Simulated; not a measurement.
# C3H8GeO2: single points with varied inputs, part 2 of 2

Gaussian basis; the settings change from run to run. The steps go on from the part before.

## 8. RPA/cc-pVDZ

This run has coordinates scaled by 1.12, correlated electrons set to outside_noble_gas, the search for lower states set to off.

in.yaml reads:

```yaml
crystal:
  periodic: [false, false, false]
  atoms:
    - {symbol: C, position_ang: [-0.092400, -1.474535, 0.354821]}
    - {symbol: C, position_ang: [0.222317, 0.122871, -0.132733]}
    - {symbol: C, position_ang: [1.536310, 0.219677, -1.201439]}
    - {symbol: O, position_ang: [-1.049552, 0.728747, -0.857386]}
    - {symbol: Ge, position_ang: [-2.635465, 1.671984, -0.080076]}
    - {symbol: O, position_ang: [-2.237756, 1.645688, 1.886013]}
    - {symbol: H, position_ang: [-1.033089, -1.519574, 1.136449]}
    - {symbol: H, position_ang: [-0.374636, -2.158253, -0.619969]}
    - {symbol: H, position_ang: [0.885801, -1.964604, 0.903368]}
    - {symbol: H, position_ang: [0.497588, 0.796585, 0.864680]}
    - {symbol: H, position_ang: [2.555636, -0.210141, -0.677967]}
    - {symbol: H, position_ang: [1.306041, -0.438204, -2.207129]}
    - {symbol: H, position_ang: [1.729765, 1.378615, -1.537660]}
    - {symbol: H, position_ang: [-1.325121, 1.168437, 2.201283]}
basis:
  gaussian: {orbitals: cc-pVDZ}
hamiltonian: {xc: {name: r2SCAN}}
correlation: {method: rpa, electrons: outside_noble_gas}
scf: {lower_state_search: off}
```

Command:

```
$ dft run in.yaml --threads 4 --pin off --events-out ev --progress --plain --max-ram 11315MiB
```

Log:

```text
Functional definition: r2SCAN
  name "r2SCAN"
  cite "Furness, Kaplan, Ning, Perdew & Sun, J. Phys. Chem. Lett. 11, 8208 (2020) doi:10.1021/acs.jpclett.0c02405"
  cite "Furness, Kaplan, Ning, Perdew & Sun, J. Phys. Chem. Lett. 11, 9248 (2020) doi:10.1021/acs.jpclett.0c03077"
  parent r2scan
  parameter k0 = 0.174
  parameter k1 = 0.065
  parameter a1 = 4.9479
  exchange = r2scan_x(k0 = k0, k1 = k1, a1 = a1)
  correlation = r2scan_c
these checks for a lower state are left out or cut short: stability, starts, cluster_reference, orbital_swaps, neighbouring_geometries, increment
1326 factors; integrals over basis functions are off by at most 1.2e-3 eV
mean field evaluation 1: about -63832.7893 eV, gradient 8.0e1 eV
mean field evaluation 2: about -63832.7900 eV, gradient 8.0e1 eV
mean field evaluation 4: about -63843.0092 eV, gradient 3.7e1 eV
mean field evaluation 8: about -63846.9449 eV, gradient 1.2e0 eV
mean field evaluation 16: about -63846.9418 eV, gradient 5.7e-4 eV
mean field -63846.94184931 eV, -2346.3318359508 hartree, gradient 2.3e-6 eV, S^2 0.000000; 0 other end points of the search recorded, 0 dependent functions left out
19 core orbitals not correlated: weight in the atoms' cores, before any rotation towards them, 0.995 or more for the frozen orbitals, at most 0.004 for the correlated occupied ones
reference -63760.54147774 eV, -2343.1566808595 hartree; 18, 18 occupied and 100, 100 virtual orbitals, 1326 factors
Total energy: -63799.56777671 eV, -2344.5908708939 hartree
Checks for a lower state left out: stability, starts, cluster_reference, orbital_swaps, neighbouring_geometries, increment
```

It took 3.3 s on 4 threads of Arm Neoverse V1, shared host; peak memory 0.63 GiB.

## 9. PBE0/def2-SVP

Options: atoms shaken by 0.08 Å, D3(BJ) with three-body dispersion.

in.yaml reads:

```yaml
crystal:
  periodic: [false, false, false]
  atoms:
    - {symbol: C, position_ang: [-0.212738, -1.225519, 0.234559]}
    - {symbol: C, position_ang: [0.164760, 0.138816, 0.034078]}
    - {symbol: C, position_ang: [1.408686, 0.056435, -1.194119]}
    - {symbol: O, position_ang: [-0.882112, 0.529132, -0.673564]}
    - {symbol: Ge, position_ang: [-2.343913, 1.578258, -0.128899]}
    - {symbol: O, position_ang: [-1.938489, 1.418142, 1.598626]}
    - {symbol: H, position_ang: [-1.010676, -1.427516, 0.941054]}
    - {symbol: H, position_ang: [-0.400689, -2.049719, -0.677672]}
    - {symbol: H, position_ang: [0.807452, -1.759090, 0.751108]}
    - {symbol: H, position_ang: [0.552688, 0.798070, 0.774505]}
    - {symbol: H, position_ang: [2.266412, -0.069361, -0.670828]}
    - {symbol: H, position_ang: [1.362265, -0.354975, -2.007235]}
    - {symbol: H, position_ang: [1.542846, 1.193831, -1.390938]}
    - {symbol: H, position_ang: [-1.086958, 1.064601, 1.998281]}
basis:
  gaussian: {orbitals: def2-SVP}
hamiltonian: {xc: {name: PBE0}, dispersion: d3bjatm}
```

Launched as before.

Log:

```text
Functional definition: PBE0
  name "PBE0"
  cite "Adamo & Barone, J. Chem. Phys. 110, 6158 (1999) doi:10.1063/1.478522"
  cite "Perdew, Burke & Ernzerhof, Phys. Rev. Lett. 77, 3865 (1996) doi:10.1103/PhysRevLett.77.3865"
  parent pbe
  parameter a = 0.25
  parameter kappa = 0.804
  parameter beta = 0.06672455060314922
  exchange = (1 - a)*pbe_x(kappa = kappa, mu = beta*pi^2/3) + a*exact_x
  correlation = pbe_c(beta = beta)
1614 factors; their error is unknown
mean field evaluation 1: about -63809.7577 eV, gradient 7.9e1 eV
mean field evaluation 2: about -63772.3708 eV, gradient 1.5e2 eV
mean field evaluation 4: about -63822.9374 eV, gradient 9.7e0 eV
mean field evaluation 8: about -63823.1238 eV, gradient 2.2e-1 eV
mean field evaluation 16: about -63823.2583 eV, gradient 4.6e-4 eV
mean field -63823.25831855 eV, -2345.4614822485 hartree, gradient 2.6e-5 eV, S^2 0.000000; 0 other end points of the search recorded, 0 dependent functions left out
reference -63823.25834634 eV, -2345.4614832698 hartree; 37, 37 occupied and 105, 105 virtual orbitals, 1614 factors
Total energy: -63823.53629162 eV, -2345.4716975704 hartree
```

Wall time 1.9 s (4 threads of Arm Neoverse V1, shared host); peak memory 0.63 GiB.

## 10. PBEsol/6-31G

This run has high accuracy.

in.yaml reads:

```yaml
crystal:
  periodic: [false, false, false]
  atoms:
    - {symbol: C, position_ang: [-0.082500, -1.316549, 0.316804]}
    - {symbol: C, position_ang: [0.198497, 0.109707, -0.118511]}
    - {symbol: C, position_ang: [1.371706, 0.196140, -1.072714]}
    - {symbol: O, position_ang: [-0.937100, 0.650667, -0.765523]}
    - {symbol: Ge, position_ang: [-2.353094, 1.492843, -0.071496]}
    - {symbol: O, position_ang: [-1.997996, 1.469364, 1.683940]}
    - {symbol: H, position_ang: [-0.922401, -1.356763, 1.014687]}
    - {symbol: H, position_ang: [-0.334496, -1.927011, -0.553544]}
    - {symbol: H, position_ang: [0.790893, -1.754111, 0.806579]}
    - {symbol: H, position_ang: [0.444275, 0.711236, 0.772036]}
    - {symbol: H, position_ang: [2.281817, -0.187626, -0.605327]}
    - {symbol: H, position_ang: [1.166108, -0.391253, -1.970651]}
    - {symbol: H, position_ang: [1.544433, 1.230906, -1.372911]}
    - {symbol: H, position_ang: [-1.183144, 1.043248, 1.965432]}
basis:
  gaussian: {orbitals: 6-31G}
hamiltonian: {xc: {name: PBEsol}}
accuracy: high
```

Same command.

Log:

```text
Functional definition: PBEsol
  name "PBEsol"
  cite "Perdew et al., Phys. Rev. Lett. 100, 136406 (2008) doi:10.1103/PhysRevLett.100.136406"
  cite "Perdew, Burke & Ernzerhof, Phys. Rev. Lett. 77, 3865 (1996) doi:10.1103/PhysRevLett.77.3865"
  parent pbesol
  exchange = pbesol_x
  correlation = pbesol_c
2149 factors; integrals over basis functions are off by at most 6.3e-9 eV
mean field evaluation 1: about -63741.6231 eV, gradient 8.8e1 eV
mean field evaluation 2: about -63679.1836 eV, gradient 1.8e2 eV
mean field evaluation 4: about -63757.4658 eV, gradient 1.4e1 eV
mean field evaluation 8: about -63757.8548 eV, gradient 6.1e-1 eV
mean field evaluation 16: about -63757.8275 eV, gradient 3.1e-4 eV
mean field -63757.82748612 eV, -2343.0569435074 hartree, gradient 6.6e-8 eV, S^2 0.000000; 0 other end points of the search recorded, 0 dependent functions left out
reference -63757.82748949 eV, -2343.0569436311 hartree; 37, 37 occupied and 53, 53 virtual orbitals, 2149 factors
Total energy: -63757.82748949 eV, -2343.0569436311 hartree
```

Wall time 3.1 s (4 threads of Arm Neoverse V1, shared host); peak memory 0.63 GiB.

## 11. All runs side by side

| level | charge | multiplicity | geometry | functions | energy (eV) | time |
| --- | --- | --- | --- | --- | --- | --- |
| wB97/cc-pVTZ | 0 | 1 | relaxed | 305 | -63862.017 | 3.6 s |
| B2PLYP/cc-pVTZ-DK | 0 | 1 | shaken, point charge | 305 | -64423.850 | 31 s |
| SPW92/cc-pVTZ | 0 | 1 | relaxed, point charge | 305 | -63713.712 | 3.9 s |
| B3LYP5/def2-SVP | 0 | 1 | shaken | 142 | -63835.772 | 2 s |
| revPBE/aug-cc-pVTZ | 0 | 1 | relaxed | 473 | -63852.485 | 9 s |
| BLYP/x2c-TZVPPall | 0 | 1 | relaxed | 315 | -64456.517 | 4.6 s |
| RPA/cc-pVDZ | 0 | 1 | scaled | 137 | -63799.568 | 3.3 s |
| PBE0/def2-SVP | 0 | 1 | shaken | 142 | -63823.536 | 1.9 s |
| PBEsol/6-31G | 0 | 1 | relaxed | 90 | -63757.827 | 3.1 s |

## 12. Results

What follows sums up all 2 parts.

| quantity | value |
| --- | --- |
| runs | 9 |
| quickest | PBE0/def2-SVP, 1.9 s |
| slowest | B2PLYP/cc-pVTZ-DK, 31 s |
| spread of total energies, same state and geometry | 698.7 eV |

What this shows: Run time spans a factor of 16, from PBE0/def2-SVP to B2PLYP/cc-pVTZ-DK. The jobs differ in tasks and options as well as level. The totals spread over 699 eV; they can't be compared across methods or bases. Some of these runs are scalar-relativistic and others not, which shifts the totals of all-electron atoms past neon by several eV an atom and more; core potentials, where a basis has them, take the core out of the total altogether. At the PBE0-D4/def2-TZVP geometry and in the same state, the sound runs without point charges leave forces up to 1.18 eV/Å (BLYP/x2c-TZVPPall), against 4.6 eV/Å where the atoms were moved.
